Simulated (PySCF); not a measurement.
**NBrO (nitrosyl bromide) at r2SCAN/STO-6G**

What is the vertical singlet–triplet gap of NBrO (nitrosyl bromide) at r2SCAN/STO-6G? The job is set up through a Python script.

Program for the calculation: PySCF 2.14.0.

12 further runs of the same task are left out: 5 that didn't finish, 7 set aside as unsound or not needed.

**1. Starting point**

NBrO: 3 atoms, total charge 0, spin state singlet. As SMILES, `O=NBr`. The shape is that of a GFN2-xTB optimisation.

Bond lengths: O1–N2 1.157 Å, N2–Br3 1.983 Å. Angles: O1–N2–Br3 116.9°.

**2. The energy at r2SCAN/STO-6G**

The input, job.py:

```python
# nitrosyl bromide
from pyscf import gto, dft

mol = gto.M(
    atom='''
O      1.777703    -1.206647     0.848166
N     -0.141276    -1.099953    -0.195587
Br    -1.636427     2.306600    -0.652579
''',
    charge=0,
    verbose=4,
    unit='bohr',
    max_memory=1860,
    spin=0,
    basis='sto-6g',
)

calc0 = dft.RKS(mol, xc='r2scan')
calc0.grids.level = 5
calc0.conv_tol = 1e-10
calc0.kernel()
if not calc0.converged:
    calc0 = calc0.newton().run(calc0.mo_coeff, calc0.mo_occ)

etot = calc0.e_tot
print('E(%s) = %.9f' % ('R2SCAN', etot))
```

Run with:

```
$ OMP_NUM_THREADS=1 python job.py
```

Log:

```text
PySCF version 2.14.0

[INPUT] num. atoms = 3
[INPUT] num. electrons = 50
[INPUT] charge = 0
[INPUT] spin (= nelec alpha-beta = 2S) = 0
[INPUT] symmetry False subgroup None
[INPUT] Mole.unit = bohr
[INPUT] Symbol           X                Y                Z      unit          X                Y                Z       unit  Magmom
[INPUT]  1 O      0.940719915384  -0.638530094025   0.448830118277 AA    1.777703000000  -1.206647000000   0.848166000000 Bohr   0.0
[INPUT]  2 N     -0.074760039650  -0.582070060683  -0.103500183152 AA   -0.141276000000  -1.099953000000  -0.195587000000 Bohr   0.0
[INPUT]  3 Br    -0.865959875734   1.220600154708  -0.345329935125 AA   -1.636427000000   2.306600000000  -0.652579000000 Bohr   0.0

nuclear repulsion = 145.618829305422
number of shells = 14
number of NR pGTOs = 168
number of NR cGTOs = 28
basis = sto-6g
ecp = {}

******** <class 'pyscf.dft.rks.RKS'> ********
method = RKS
initial guess = minao
damping factor = 0
level_shift factor = 0
DIIS = <class 'pyscf.scf.diis.CDIIS'>
diis_start_cycle = 1
diis_space = 8
diis_damp = 0
SCF conv_tol = 1e-10
SCF conv_tol_grad = None
SCF max_cycles = 50
direct_scf = True
direct_scf_tol = 1e-13
XC library pyscf.dft.libxc version 7.0.0
    S. Lehtola, C. Steigemann, M. J.T. Oliveira, and M. A.L. Marques.,  SoftwareX 7, 1–5 (2018)
XC functionals = r2scan
    J. W. Furness, A. D. Kaplan, J. Ning, J. P. Perdew, and J. Sun.,  J. Phys. Chem. Lett. 11, 8208-8215 (2020)
    J. W. Furness, A. D. Kaplan, J. Ning, J. P. Perdew, and J. Sun.,  J. Phys. Chem. Lett. 11, 9248-9248 (2020)
    J. W. Furness, A. D. Kaplan, J. Ning, J. P. Perdew, and J. Sun.,  J. Phys. Chem. Lett. 11, 8208-8215 (2020)
    J. W. Furness, A. D. Kaplan, J. Ning, J. P. Perdew, and J. Sun.,  J. Phys. Chem. Lett. 11, 9248-9248 (2020)
radial grids:
    Treutler-Ahlrichs [JCP 102, 346 (1995); DOI:10.1063/1.469408] (M4) radial grids

becke partition: Becke, JCP 88, 2547 (1988); DOI:10.1063/1.454033
pruning grids: <function nwchem_prune>
grids dens level: 5
symmetrized grids: False
atomic radii adjust function: <function treutler_atomic_radii_adjust>
small_rho_cutoff = 0
Set gradient conv threshold to 1e-05
Initial guess from minao.
tot grids = 129832
init E= -2688.09041324884
  HOMO = -0.393397642673191  LUMO = -0.194529800636318  gap/eV = 5.41147
cycle= 1 E= -2690.31022656237  delta_E= -2.22  |g|= 0.456  |ddm|=  2.8
  HOMO = -0.0345522454185067  LUMO = -0.028626551700166  gap/eV = 0.16125
cycle= 2 E= -2687.96341867092  delta_E= 2.35  |g|= 1.47  |ddm|= 4.53
  HOMO = -0.133231555765621  LUMO = -0.0251191020856795  gap/eV = 2.94189
cycle= 3 E= -2690.39414690208  delta_E= -2.43  |g|= 0.558  |ddm|= 4.15
  HOMO = -0.140337631963022  LUMO = -0.041623568219643  gap/eV = 2.68615
cycle= 4 E= -2690.4846099108  delta_E= -0.0905  |g|= 0.101  |ddm|= 0.614
  HOMO = -0.147177147216836  LUMO = -0.0528905220805764  gap/eV = 2.56567
cycle= 5 E= -2690.48318628346  delta_E= 0.00142  |g|= 0.117  |ddm|= 0.149
  HOMO = -0.147694800889874  LUMO = -0.0549904697222859  gap/eV = 2.52261
cycle= 6 E= -2690.48602789242  delta_E= -0.00284  |g|= 0.0927  |ddm|= 0.0633
  HOMO = -0.149215074869837  LUMO = -0.0625587910434672  gap/eV = 2.35804
cycle= 7 E= -2690.49048482114  delta_E= -0.00446  |g|= 0.0284  |ddm|= 0.148
  HOMO = -0.149445276427132  LUMO = -0.0655872802873103  gap/eV = 2.28189
cycle= 8 E= -2690.49095637829  delta_E= -0.000472  |g|= 0.00298  |ddm|= 0.0738
  HOMO = -0.149432338881392  LUMO = -0.0653208861056096  gap/eV = 2.28879
cycle= 9 E= -2690.49096127306  delta_E= -4.89e-06  |g|= 7.25e-05  |ddm|= 0.0068
  HOMO = -0.149433425906867  LUMO = -0.0653261379131946  gap/eV = 2.28868
cycle= 10 E= -2690.49096127481  delta_E= -1.74e-09  |g|= 1.01e-05  |ddm|= 0.000134
  HOMO = -0.149433295659933  LUMO = -0.065325089147498  gap/eV = 2.28870
cycle= 11 E= -2690.49096127487  delta_E= -5.82e-11  |g|= 2.1e-07  |ddm|= 2.35e-05
  HOMO = -0.149433289330028  LUMO = -0.0653250512968825  gap/eV = 2.28870
Extra cycle  E= -2690.49096127487  delta_E= -4.55e-13  |g|= 2.92e-07  |ddm|= 1.86e-06
converged SCF energy = -2690.49096127487
E(R2SCAN) = -2690.490961275
```

It took 5.4 s on 1 thread of AMD EPYC 7R43 (Zen 3), shared host; peak memory 0.23 GiB.

**3. The triplet, same level**

The input, input.py:

```python
from pyscf import gto, dft

mol = gto.M(
    atom='''
O      1.777703    -1.206647     0.848166
N     -0.141276    -1.099953    -0.195587
Br    -1.636427     2.306600    -0.652579
''',
    basis='sto-6g',
    unit='bohr',
    max_memory=1860,
    spin=2,
    verbose=3,
)

mf = dft.UKS(mol)
mf.xc = 'r2scan'
mf.conv_tol = 1e-10
mf.grids.level = 5
mf.kernel()
if not mf.converged:
    mf = mf.newton().run(mf.mo_coeff, mf.mo_occ)

e_final = mf.e_tot
print('E(%s) = %.9f' % ('R2SCAN', e_final))
```

Run with:

```
$ OMP_NUM_THREADS=1 python input.py
```

Log:

```text
WARN: HOMO -0.194529800636322 >= LUMO -0.39339764267319

WARN: HOMO -0.109130648797077 >= LUMO -0.10940338787582

WARN: HOMO -0.0777443897379466 >= LUMO -0.12013520179457

WARN: HOMO -0.0813769355856521 >= LUMO -0.120808628580922

WARN: HOMO -0.072597718873251 >= LUMO -0.116183766002648

WARN: HOMO -0.0730018426094374 >= LUMO -0.11608537424919

WARN: HOMO -0.072939888226846 >= LUMO -0.115888514307297

WARN: HOMO -0.0729480722987025 >= LUMO -0.115852253506635

WARN: HOMO -0.072963266433528 >= LUMO -0.115854190244175

WARN: HOMO -0.0729635483864827 >= LUMO -0.115854798846067

WARN: HOMO -0.0729635865076887 >= LUMO -0.11585468848325

WARN: HOMO -0.0729635264981527 >= LUMO -0.115854645685904

converged SCF energy = -2690.42816164021  <S^2> = 2.0035931  2S+1 = 3.0023945
E(R2SCAN) = -2690.428161640
```

Wall time 8.7 s (1 thread of AMD EPYC 7R43 (Zen 3), shared host); peak memory 0.24 GiB.

**4. Results**

Level: r2SCAN/STO-6G.

| quantity | value |
| --- | --- |
| singlet: total energy | -2690.49096 Eh |
| singlet: dipole moment | 0.82 D |
| singlet: HOMO energy | -4.07 eV |
| singlet: LUMO energy | -1.78 eV |
| singlet: HOMO–LUMO gap | 2.29 eV |
| triplet: total energy | -2690.42816 Eh |
| triplet: dipole moment | 0.32 D |
| triplet: HOMO energy (highest over α and β) | -1.99 eV |
| triplet: ⟨S²⟩ | 2.004 |
| vertical energy of the triplet above the singlet | 1.709 eV |

In words: At this shape the triplet lies 1.71 eV (165 kJ/mol) above the singlet. In a minimal basis such a difference can be off by several eV, whatever the method. Mulliken charges (triplet) run from -0.06 on N2 to +0.08 on Br3.
